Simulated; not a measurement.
# GaSb: interstitial Si, part 2 of 3

What does interstitial Si do to the electrons of GaSb (F-43m host)? The defect is relaxed in a supercell and its densities are compared with the perfect crystal's.

DFT PBE, scalar-relativistic, plane waves, PAW. Earlier steps stand in the parts before.

## 4. The neutral defect

The COD entry's cell or inner coordinates are ideal or old and differ from later refinements, so a difference from it is no clean test against experiment.

The input, input.yaml:

```yaml
crystal:
  lattice:
    - [0.0, 9.177, 9.177]
    - [9.177, 0.0, 9.177]
    - [9.177, 9.177, 0.0]
  atoms:
    - { symbol: Ga, position: [0.011603472, -0.0230331858, 0.0010165485], spin: 0.2 }
    - { symbol: Ga, position: [0.0056166996, -0.0026944063, 0.3327351145] }
    - { symbol: Ga, position: [0.0034094844, -0.000725202, 0.6626795261] }
    - { symbol: Ga, position: [0.0115995064, 0.3433436562, 0.0011951974], spin: 0.2 }
    - { symbol: Ga, position: [0.0025662802, 0.3341768264, 0.3484148829] }
    - { symbol: Ga, position: [-0.0483009874, 0.2836802899, 0.8141541583] }
    - { symbol: Ga, position: [0.0043846192, 0.66591994, -0.0031374061] }
    - { symbol: Ga, position: [0.0025832764, 0.6477891466, 0.3484357933] }
    - { symbol: Ga, position: [0.0033751071, 0.6677508631, 0.6627506131] }
    - { symbol: Ga, position: [0.3505212485, -0.0005495087, -0.016271399] }
    - { symbol: Ga, position: [0.3363136969, 0.0005310609, 0.3281581281] }
    - { symbol: Ga, position: [0.3361030704, -0.0005925957, 0.6625658785] }
    - { symbol: Ga, position: [0.3342418595, 0.3360974289, -0.0032108936] }
    - { symbol: Ga, position: [0.3164056111, 0.3341315926, 0.3483777538] }
    - { symbol: Ga, position: [0.336142837, 0.3349947861, 0.6626259755] }
    - { symbol: Ga, position: [0.3342175182, 0.6659655457, -0.0031844438] }
    - { symbol: Ga, position: [0.3362473617, 0.6680886613, 0.3281746296] }
    - { symbol: Ga, position: [0.336658739, 0.6683853159, 0.6596749024] }
    - { symbol: Ga, position: [0.6676193269, -0.0007499305, -0.0162747088] }
    - { symbol: Ga, position: [0.6658390126, -0.0028853532, 0.3326117929] }
    - { symbol: Ga, position: [0.6753912142, 0.0069631004, 0.6437550666] }
    - { symbol: Ga, position: [0.6452860379, 0.3432237993, 0.0015822271] }
    - { symbol: Ga, position: [0.6657307817, 0.3375686013, 0.3325771001] }
    - { symbol: Ga, position: [0.6675279967, 0.3349176086, 0.6628296636] }
    - { symbol: Ga, position: [0.6675089218, 0.6826000262, -0.016295915] }
    - { symbol: Ga, position: [0.6689131202, 0.6679628803, 0.3282214559] }
    - { symbol: Ga, position: [0.6674297504, 0.6678192696, 0.6628896182] }
    - { symbol: Sb, position: [0.0902632494, 0.080559578, 0.0814918937], spin: 0.2 }
    - { symbol: Sb, position: [0.0871115419, 0.0842951864, 0.4138757038] }
    - { symbol: Sb, position: [0.0856082014, 0.0766835467, 0.7535705059] }
    - { symbol: Sb, position: [0.0868720897, 0.4185424993, 0.0961011351] }
    - { symbol: Sb, position: [0.0703780553, 0.4018131476, 0.4589535397] }
    - { symbol: Sb, position: [0.085649234, 0.4172591891, 0.7537477967] }
    - { symbol: Sb, position: [0.0868358129, 0.7316263025, 0.0960758172] }
    - { symbol: Sb, position: [0.0870598475, 0.7476915777, 0.413950709] }
    - { symbol: Sb, position: [0.0873719041, 0.7501307634, 0.7455216173] }
    - { symbol: Sb, position: [0.4199405723, 0.0853117012, 0.0761133399] }
    - { symbol: Sb, position: [0.4162235729, 0.0842561889, 0.4137524983] }
    - { symbol: Sb, position: [0.4262918994, 0.0855445801, 0.7356983104] }
    - { symbol: Sb, position: [0.3998376078, 0.4185755789, 0.0961146912] }
    - { symbol: Sb, position: [0.4161305962, 0.4188635503, 0.4138049721] }
    - { symbol: Sb, position: [0.4183752613, 0.4190595003, 0.7454669729] }
    - { symbol: Sb, position: [0.4198507102, 0.7518113554, 0.0761242549] }
    - { symbol: Sb, position: [0.4201088522, 0.751756499, 0.4094292085] }
    - { symbol: Sb, position: [0.4182678107, 0.7502754576, 0.7454907695] }
    - { symbol: Sb, position: [0.7492251701, 0.0802076518, 0.0814020303] }
    - { symbol: Sb, position: [0.7585701334, 0.0904491571, 0.3936517264] }
    - { symbol: Sb, position: [0.7539551661, 0.0854912133, 0.7357326238] }
    - { symbol: Sb, position: [0.7490582372, 0.4224068424, 0.081379665] }
    - { symbol: Sb, position: [0.7526697869, 0.4187731161, 0.4140188495] }
    - { symbol: Sb, position: [0.7443070869, 0.417334399, 0.7541236813] }
    - { symbol: Sb, position: [0.7535837667, 0.7516643988, 0.07615468] }
    - { symbol: Sb, position: [0.7526783437, 0.7475235383, 0.414077104] }
    - { symbol: Sb, position: [0.7539294307, 0.7579078724, 0.7357262981] }
    - { symbol: Si, position: [0.8711449159, 0.2032957401, 0.0555299086], spin: 0.2 }
magnetization:
  spin_polarized: true
basis:
  ecutwfc: 420
  fft_grid_basis: typed
kpoints:
  mp_grid: { grid: [1, 1, 1] }
hamiltonian:
  xc: pbe
  pseudopotentials: { kind: paw }
scf:
  occupations: { method: gaussian, width: 0.05 }
output:
  forces: true
  stress: false
  eigenvalues: true
  bader: true
  write_density: true
  volumetric_format: npy
  populations: true
```

Run with:

```
> dft run input.yaml --threads 8 --pin off --max-ram 16384MiB --backend cpu --events-out ev --progress --plain --runs-dir out
```

Standard output:

```text
Warning: RAYON_NUM_THREADS=8 ignored (pool sized by the plan → 8); use --threads N
[... 10 set-up lines as earlier in the session ...]
Crystal: 55 atoms, lattice volume = 1545.725 Å³
Basis set: ecut = 420 eV, 30395 PW (Γ), exchange–correlation on 180×180×180 points (8 copies of the dense FFT grid, shifted against one another)
Bands: 457, of which v1, the nominal top of the filled ones, is band 380 counted from 1 (379 counted from 0)
[... 2 set-up lines as earlier in the session ...]
Magnetic group: BNS 1.1 (UNI 1), of the structure as read, at distance tolerance 1.2e-4 Å
k-points: 1
[... 8 set-up lines as earlier in the session ...]
Starting moments: Σ|m| = 0.8 μB on 4 of 55 sites
[... 2 set-up lines as earlier in the session ...]
iter 1 solved again at ethr=1.96e-3 eV; its pass at ethr=3.10e-3 eV (dr2=1.49e1 eV) is discarded
SCF iter   1: F=—  HF=-277851.513868 eV  |F-HF|=—  |Δ(HF+E_count)|=         —  Δρ=1.55e-2 (↑1.53e-2 ↓1.55e-2)  dr2=1.50e1  dr2_m=1.94e-1  M=0.028 μB ∫|m|=0.117 μB  β_m=0.30  ethr=1.96e-3  ⟨swp⟩=3.0  Hψ=4757  notcnv=0
preconditioner: auto → Resta (q_TF=auto, 2.424 Å⁻¹)  ε∞=3.4  [insulator: Δε(μ)=0.120 eV  Ē_g=13.360 eV  σ=0.050 eV  W_gap=0.91  n_scr=338 (ndim 8)  ℏωp=20.9 eV  f_vac=0.007  D(μ)=9.30/eV (n_scr^D=26)  ε∞_Penn≈3.4]
spin=Collinear: Resta preconditioning applied to the charge; magnetization (m = ρ↑ − ρ↓) channel mixes plain (no charge-response kernel on spin).
SCF iter   2: F=—  HF=-277850.255378 eV  |F-HF|=—  |Δ(HF+E_count)|=    1.26e0  Δρ=1.17e-2 (↑1.15e-2 ↓1.17e-2)  dr2=7.85e0  dr2_m=9.70e-2  M=0.032 μB ∫|m|=0.092 μB  β_m=0.30  ethr=1.96e-3  ⟨swp⟩=3.5  Hψ=1076  notcnv=0
[... 6 lines left out ...]
spin-set hold released at iteration 7 (site moments contracting): the magnetisation degrees of freedom join the quasi-Newton model from the next iteration; the mixer history was flushed
[... 5 lines left out ...]
SCF iter  13: F=—  HF=-277849.565925 eV  |F-HF|=—  |Δ(HF+E_count)|=   3.25e-7  Δρ=8.50e-7 (↑8.50e-7 ↓7.55e-7)  dr2=6.01e-8  dr2_m=2.88e-9  M=-0.000 μB ∫|m|=0.000 μB  β_m=0.75  ethr=1.32e-11  ⟨swp⟩=11.5  Hψ=4971  notcnv=0
SCF iter  14: F=—  HF=-277849.565925 eV  |F-HF|=—  |Δ(HF+E_count)|=   2.34e-8  Δρ=4.01e-7 (↑4.01e-7 ↓3.78e-7)  dr2=1.55e-8  dr2_m=7.66e-10  M=-0.000 μB ∫|m|=0.000 μB  β_m=0.73  ethr=7.91e-12  ⟨swp⟩=3.0  Hψ=2171  notcnv=0
SCF iter  15: F=-277849.565925 eV  HF=-277849.565925 eV  |F-HF|=1.98e-9  |Δ(HF+E_count)|=   4.19e-9  Δρ=2.04e-7 (↑1.83e-7 ↓2.04e-7)  dr2=2.66e-9  dr2_m=1.77e-10  M=-0.000 μB ∫|m|=0.000 μB  ethr=2.04e-12  ⟨swp⟩=3.0  Hψ=1999  notcnv=0
SCF 1 converged in 15 iterations: F = -277849.565925 eV  dr2 = 2.66e-9
WARN: the starting moments were not kept: the SCF closed with an absolute magnetisation of 5.4e-5 μB, where they sum to 0.8 μB in size (4 sites). That is at most 0.1 of that sum. Measured as dr2_m measures the in/out step, that magnetisation stands 3.4e-11 eV from none, at or under the dr2_threshold of 1.0e-7 eV: it is no larger than a step whose dr2_m would equal this threshold. The system may hold no moment; this SCF shows only that its start led to no more than that. To try another start: raise the starting moments (crystal.atoms[].spin, magnetization.per_species, magnetization.initial_magnetization, or on a non-collinear deck that types none of these the spinor_matrix: blocks that start its atoms; where the total moment is fixed, keep their sum and leave initial_magnetization as it is; typed ones take the place of any that the run laid by itself, positive ones on a crystal's lanthanoids without a Hubbard term where scf.initial_density.shell_occupations: [] is typed) or, if the notice of its spin-set hold's release reads "site moments contracting" or "site moments show no strong build", lengthen the hold (scf.mixing.spin_hold: { on: { confirm: 4 } }). Each may lead to a state that holds a moment. A second SCF, from the converged charge density, with the starting moments and any scf.initial_density.shell_occupations laid on it anew, would have followed, and was not run: the deck does not ask for one (magnetization.retry_lost_moments is false, the default). To let it run, set magnetization.retry_lost_moments: true and run the deck again, where that key's refused combinations let it; where memory then withholds it, that run's warning says so.
SCF converged after 15 iterations
Magnetization: -0.0000 μB (380.0000 up, 380.0000 down)
Absolute magnetization: 0.0001 μB (∫|ρ↑−ρ↓|, with the PAW one-centre terms)
Spin contamination: 0.0000 ħ² per cell (⟨S²⟩ above its minimum at these occupations)
Per-site moments (μB) at R_I (Å): [(-1.2676500093624731e-6, 1.07418193944835), (3.0371612628425213e-7, 1.0844355734215967), (8.690264549467556e-8, 1.0876408513477942), (-1.2635970832133513e-6, 1.0742989394624234), (-6.264932314238658e-8, 1.0833537989808824), (5.654232917855089e-7, 1.0550856875155898), (-3.0644533970293933e-7, 1.0850040368070195), (-6.31048195342483e-8, 1.0832972890435486), (8.775790656630115e-8, 1.0876333609455384), (3.004290334523748e-7, 1.084335535300944), (-2.2460358739088212e-7, 1.0874538326734269), (8.567595709532711e-8, 1.087678213329316), (-2.429998728653339e-7, 1.0850423548303652), (-7.719139399518792e-9, 1.0835440698131689), (8.409774564211784e-8, 1.08771987528806), (-2.4559437015118907e-7, 1.085072157580251), (-2.22922542154769e-7, 1.0874954245071082), (-1.1364904074541292e-7, 1.0897406468417883), (8.259949475692045e-8, 1.0841330575392978), (-1.286475861002001e-7, 1.0846495807010565), (6.197875946637162e-9, 1.0894446182859525), (-2.7558425072017827e-7, 1.0745066076675756), (-1.2833992447420762e-7, 1.0846965389359113), (9.80160080082566e-8, 1.0876870925928401), (8.246064185086243e-8, 1.0841815803995167), (-2.0270578848430275e-7, 1.0875861007541283), (9.770522064638473e-8, 1.0877023252936078), (-2.0024814042525923e-7, 1.0620985569191987), (-1.8942047967641843e-8, 1.0876408513477942), (4.903713899389188e-7, 1.0845673965947176), (3.5177124334366407e-7, 1.0742989394624234), (2.5685906057102807e-7, 1.0832972890435486), (4.900282846876736e-7, 1.0844933761891316), (3.5339503633284527e-7, 1.07418193944835), (-2.1553688145707017e-8, 1.0876333609455384), (5.401737878582178e-10, 1.0890508741529155), (6.091723577371659e-8, 1.0844301908355367), (7.74061601406265e-9, 1.087678213329316), (-8.08196176618475e-8, 1.0846461837296073), (1.1946235472798157e-7, 1.0745066076675756), (7.622674939415595e-9, 1.08771987528806), (4.6510342749421515e-9, 1.0890274668774775), (6.286813783387203e-8, 1.084335535300944), (-1.5069649967218458e-8, 1.0874538326734269), (7.761987852317585e-9, 1.0890006910510295), (1.1882637478812046e-6, 1.0620027721908514), (-7.824933465604552e-8, 1.0844355734215967), (-1.0933765861566718e-7, 1.0845298456084311), (1.1868278715914668e-6, 1.0618420342605945), (1.3779693663844202e-8, 1.0876870925928401), (8.825520259825479e-8, 1.0843875836950627), (8.446032187740594e-8, 1.0841330575392978), (1.687126651161675e-8, 1.0877023252936078), (-1.1312325543471347e-7, 1.0844797848577916), (-6.253587018085356e-6, 1.0550856875155898)]
Free energy (F): -277849.565925 eV
Harris-Foulkes:  -277849.565925 eV  (|F-HF|=1.98e-9)
Internal energy: -277849.546980 eV  (E = F + TS)
E sigma→0 (E₀):  -277849.556453 eV
Entropy (-TS):   -0.018944 eV (-0.344 meV/atom)
Fermi energy:    7.991313 eV
--- Per-component energies (eV) ---
  E_band       = -6858.077543
  E_kinetic    = 8802.204987
  E_local      = -105542.834962  (includes V_loc(G=0)·N_el)
  E_nonlocal   = 21305.067256
  E_hartree    = 48665.859928
  E_xc         = -5657.981420
  E_vxc        = -4212.138444  (∫ρ·V_xc dr)
  E_paw        = -177792.947274  (= ΣΔE_a)
  E_vpaw       = -24542.095153  (= ΣTr[D̂ρ^β])
  E_aug_tail   = -0.002980  (compensation charges beyond the density's cutoff)
  E_ewald      = -67628.912516
  E_smearing   = -0.018944  (= −TS)
  E_closure    = 0.000000  (closes the sum)
  Σ components = -277849.565925   (vs F -277849.565925, Δ=0.00e0)
--- Forces (eV/Å), atoms counted from 1 ---
  atom   1  Ga     0.03562661     0.01160730     0.00271022
  atom   2  Ga    -0.00661923    -0.01269674     0.00751861
  atom   3  Ga    -0.00171518    -0.01345292    -0.00097390
  atom   4  Ga    -0.00093585     0.01290298    -0.03259304
  atom   5  Ga    -0.00924244    -0.00790323    -0.02581705
  atom   6  Ga     0.01414319     0.00714052    -0.01202503
  atom   7  Ga     0.00634718     0.00739366    -0.00648013
  atom   8  Ga     0.02747962    -0.00970104     0.01018526
  atom   9  Ga     0.00028639    -0.01183325     0.00207537
  atom  10  Ga     0.01013924    -0.00091506    -0.00844149
  atom  11  Ga     0.00468206    -0.00123980     0.00341681
  atom  12  Ga    -0.00185091     0.00255945     0.01362545
  atom  13  Ga     0.00746462     0.00845568    -0.00683759
  atom  14  Ga    -0.00703366     0.02249368     0.00700957
  atom  15  Ga    -0.01293425     0.00220642     0.00266725
  atom  16  Ga     0.00817309     0.00645630    -0.00794601
  atom  17  Ga    -0.00302856    -0.00017015    -0.00405132
  atom  18  Ga     0.00155738     0.00320664    -0.00199589
  atom  19  Ga     0.01143415     0.00335348    -0.00071285
  atom  20  Ga    -0.00316454    -0.00488911     0.01253568
  atom  21  Ga    -0.00429699    -0.00985871     0.00591417
  atom  22  Ga     0.00347859     0.02695810    -0.01351851
  atom  23  Ga    -0.01197738    -0.00352342     0.00224625
  atom  24  Ga    -0.00895944    -0.00379448    -0.00100830
  atom  25  Ga     0.00268330     0.00342149    -0.00777901
  atom  26  Ga    -0.00030510     0.00263613    -0.00024855
  atom  27  Ga    -0.00019294    -0.00429671     0.00945937
  atom  28  Sb     0.00141078     0.01449263     0.00335198
  atom  29  Sb    -0.00457975    -0.00246437    -0.00408759
  atom  30  Sb    -0.00413722     0.00878683    -0.01113174
  atom  31  Sb    -0.00872197    -0.00801580     0.02416671
  atom  32  Sb    -0.01257789    -0.00915448     0.01179285
  atom  33  Sb     0.00923838     0.00665813     0.00270935
  atom  34  Sb    -0.02558597    -0.00610311     0.00691722
  atom  35  Sb     0.00394212    -0.00285924     0.00457611
  atom  36  Sb    -0.00167232     0.00109228     0.00107949
  atom  37  Sb    -0.02285423    -0.00037331     0.00235519
  atom  38  Sb    -0.00332387     0.00244288     0.00089280
  atom  39  Sb     0.00109153     0.00466138    -0.00053971
  atom  40  Sb    -0.01018767    -0.02182024     0.00970314
  atom  41  Sb    -0.00129027     0.00230383     0.00276408
  atom  42  Sb     0.00082930    -0.00054928     0.00218364
  atom  43  Sb    -0.00309490     0.00053986     0.02110187
  atom  44  Sb     0.00336809     0.00327295    -0.00335185
  atom  45  Sb    -0.00375893     0.00089643    -0.00050255
  atom  46  Sb     0.01874859    -0.00792825    -0.01241729
  atom  47  Sb    -0.01820310    -0.01667253     0.01754114
  atom  48  Sb     0.00073689     0.00032018    -0.00602177
  atom  49  Sb     0.01253563     0.00212967    -0.01485716
  atom  50  Sb    -0.00336009    -0.00376392    -0.00243571
  atom  51  Sb     0.00440129     0.00073799    -0.00331042
  atom  52  Sb    -0.00085527    -0.01679700     0.00029280
  atom  53  Sb     0.00322373    -0.00418170     0.00429014
  atom  54  Sb     0.00660523     0.00006874    -0.00109539
  atom  55  Si    -0.00316849     0.01575954    -0.00490016
  max |Σ_I F_I| component: 2.67e-6 eV/Å
--- Band table (eV) ---
[... 2 lines left out ...]
--- Löwdin populations: 55 sites ---
  site symbol       q [e]    m [muB]
     0     Ga     13.1855    -0.0000
     1     Ga     13.2618     0.0000
     2     Ga     13.2481     0.0000
     3     Ga     13.1851    -0.0000
     4     Ga     13.2537    -0.0000
     5     Ga     13.2391     0.0000
     6     Ga     13.2479    -0.0000
     7     Ga     13.2536    -0.0000
     8     Ga     13.2482     0.0000
     9     Ga     13.2781     0.0000
    10     Ga     13.2540    -0.0000
    11     Ga     13.2481     0.0000
    12     Ga     13.2477    -0.0000
    13     Ga     13.2538    -0.0000
    14     Ga     13.2480     0.0000
    15     Ga     13.2478    -0.0000
    16     Ga     13.2540    -0.0000
    17     Ga     13.2485    -0.0000
    18     Ga     13.2781     0.0000
    19     Ga     13.2617    -0.0000
    20     Ga     13.2592     0.0000
    21     Ga     13.1844    -0.0000
    22     Ga     13.2617    -0.0000
    23     Ga     13.2481     0.0000
    24     Ga     13.2782     0.0000
    25     Ga     13.2540    -0.0000
    26     Ga     13.2482     0.0000
    27     Sb     14.6770    -0.0000
    28     Sb     14.7018     0.0000
    29     Sb     14.7203     0.0000
    30     Sb     14.7105     0.0000
    31     Sb     14.8283     0.0000
    32     Sb     14.7205     0.0000
    33     Sb     14.7105     0.0000
    34     Sb     14.7017     0.0000
    35     Sb     14.7019     0.0000
    36     Sb     14.6892     0.0000
    37     Sb     14.7019     0.0000
    38     Sb     14.7039    -0.0000
    39     Sb     14.7105     0.0000
    40     Sb     14.7019     0.0000
    41     Sb     14.7019     0.0000
    42     Sb     14.6891     0.0000
    43     Sb     14.7058     0.0000
    44     Sb     14.7019     0.0000
    45     Sb     14.6761     0.0000
    46     Sb     14.6959    -0.0000
    47     Sb     14.7037    -0.0000
    48     Sb     14.6755     0.0000
    49     Sb     14.7017     0.0000
    50     Sb     14.7207     0.0000
    51     Sb     14.6888     0.0000
    52     Sb     14.7017     0.0000
    53     Sb     14.7036    -0.0000
    54     Si      4.0272    -0.0000
  spilling = 0.001644 (of n_electrons = 760.000000)
--- Bader charges: 55 sites ---
  site symbol  charge [e]  shift [e]    m [muB]
     0     Ga      0.3609     0.0004     0.0000
     1     Ga      0.3877     0.0007     0.0000
     2     Ga      0.3990     0.0008     0.0000
     3     Ga      0.3608     0.0004     0.0000
     4     Ga      0.3657     0.0007     0.0000
     5     Ga      0.3293     0.0008     0.0000
     6     Ga      0.3897     0.0008     0.0000
     7     Ga      0.3657     0.0007     0.0000
     8     Ga      0.3990     0.0008     0.0000
     9     Ga      0.3456     0.0006     0.0000
    10     Ga      0.3951     0.0008     0.0000
    11     Ga      0.3991     0.0008     0.0000
    12     Ga      0.3898     0.0008     0.0000
    13     Ga      0.3656     0.0007     0.0000
    14     Ga      0.3991     0.0008     0.0000
    15     Ga      0.3898     0.0008     0.0000
    16     Ga      0.3951     0.0008     0.0000
    17     Ga      0.4009     0.0008     0.0000
    18     Ga      0.3453     0.0006     0.0000
    19     Ga      0.3878     0.0007     0.0000
    20     Ga      0.3870     0.0008     0.0000
    21     Ga      0.3604     0.0004     0.0000
    22     Ga      0.3879     0.0007     0.0000
    23     Ga      0.3990     0.0008     0.0000
    24     Ga      0.3452     0.0006     0.0000
    25     Ga      0.3950     0.0008     0.0000
    26     Ga      0.3989     0.0008     0.0000
    27     Sb     -0.3693     0.0005     0.0000
    28     Sb     -0.3882     0.0008     0.0000
    29     Sb     -0.3879     0.0007     0.0000
    30     Sb     -0.3716     0.0007     0.0000
    31     Sb     -0.2306     0.0004     0.0000
    32     Sb     -0.3882     0.0007     0.0000
    33     Sb     -0.3717     0.0007     0.0000
    34     Sb     -0.3881     0.0008     0.0000
    35     Sb     -0.3865     0.0008     0.0000
    36     Sb     -0.3751     0.0007     0.0000
    37     Sb     -0.3883     0.0008     0.0000
    38     Sb     -0.4015     0.0008     0.0000
    39     Sb     -0.3715     0.0007     0.0000
    40     Sb     -0.3884     0.0008     0.0000
    41     Sb     -0.3866     0.0008     0.0000
    42     Sb     -0.3750     0.0007     0.0000
    43     Sb     -0.3879     0.0008     0.0000
    44     Sb     -0.3865     0.0008     0.0000
    45     Sb     -0.3682     0.0005     0.0000
    46     Sb     -0.3646     0.0007     0.0000
    47     Sb     -0.4013     0.0008     0.0000
    48     Sb     -0.3677     0.0005     0.0000
    49     Sb     -0.3882     0.0008     0.0000
    50     Sb     -0.3887     0.0007     0.0000
    51     Sb     -0.3747     0.0007     0.0000
    52     Sb     -0.3881     0.0008     0.0000
    53     Sb     -0.4012     0.0008     0.0000
    54     Si     -0.0592     0.0032     0.0000
  estimated error of the sums over rays = 5.3e-4 e
```

Wall time 1.9 min (8 threads of Arm Neoverse V2, shared host); peak memory 4 GiB.

Density of the defect cell less that of the perfect one in a lattice plane of the grid's cell (edges 12.98 and 12.98 Å, at 0.076 of the third edge), which holds Sb.

Values in e/Å³, 12 rows by 12 columns:
```
 0.24  0.05  0.01  0.03  0.00  0.00  0.01  0.00  0.00  0.00  0.00  0.01
-0.08 -0.12  0.00  0.00 -0.03  0.00  0.01  0.00 -0.02 -0.02 -0.01  0.00
-0.03 -5.62 -0.03 -0.01 -0.01  0.55  0.01  0.00 -0.02  0.50  0.01 -0.01
-0.02  0.15  0.18  0.01 -0.06  0.00 -0.01  0.01 -0.12 -0.02  0.00 -0.01
 0.01  0.03  0.02  0.02  0.01 -0.01  0.00  0.03 -0.01  0.00 -0.01  0.00
-0.05  0.18  0.02  0.02  0.15 -0.04  0.00  0.01  0.03  0.06  0.00  0.00
-0.10 -6.97  0.20  0.02  0.13 -5.16 -0.11  0.04 -0.02 -0.57 -0.01  0.03
 0.25 -0.09 -0.04  0.01 -0.02 -0.02 -0.07  0.23 -0.11 -0.02  0.00  0.00
-0.01  0.04  0.00  0.00 -0.01 -0.01  0.00  0.01 -0.02  0.12  0.37  0.18
-0.01 -0.03  0.01 -0.01 -0.02 -0.01 -0.01  0.00 -0.02 -0.06  0.39  0.37
-0.03 -0.70  0.07  0.00 -0.03  0.51 -0.01  0.00  0.00  0.55 -0.04  0.13
-0.12 -0.01  0.06 -0.01 -0.12  0.00  0.00  0.00 -0.16  0.02  0.01 -0.01
```
Columns run along the first of these edges and rows up along the second, over one cell in 12 and 12 even steps from the bottom left corner. Atoms in the plane (fractional): Sb at (0.09, 0.08), Sb at (0.42, 0.09), Sb at (0.42, 0.75), Sb at (0.75, 0.08), Sb at (0.75, 0.42), Sb at (0.75, 0.75).

[end of part 2 of 3]
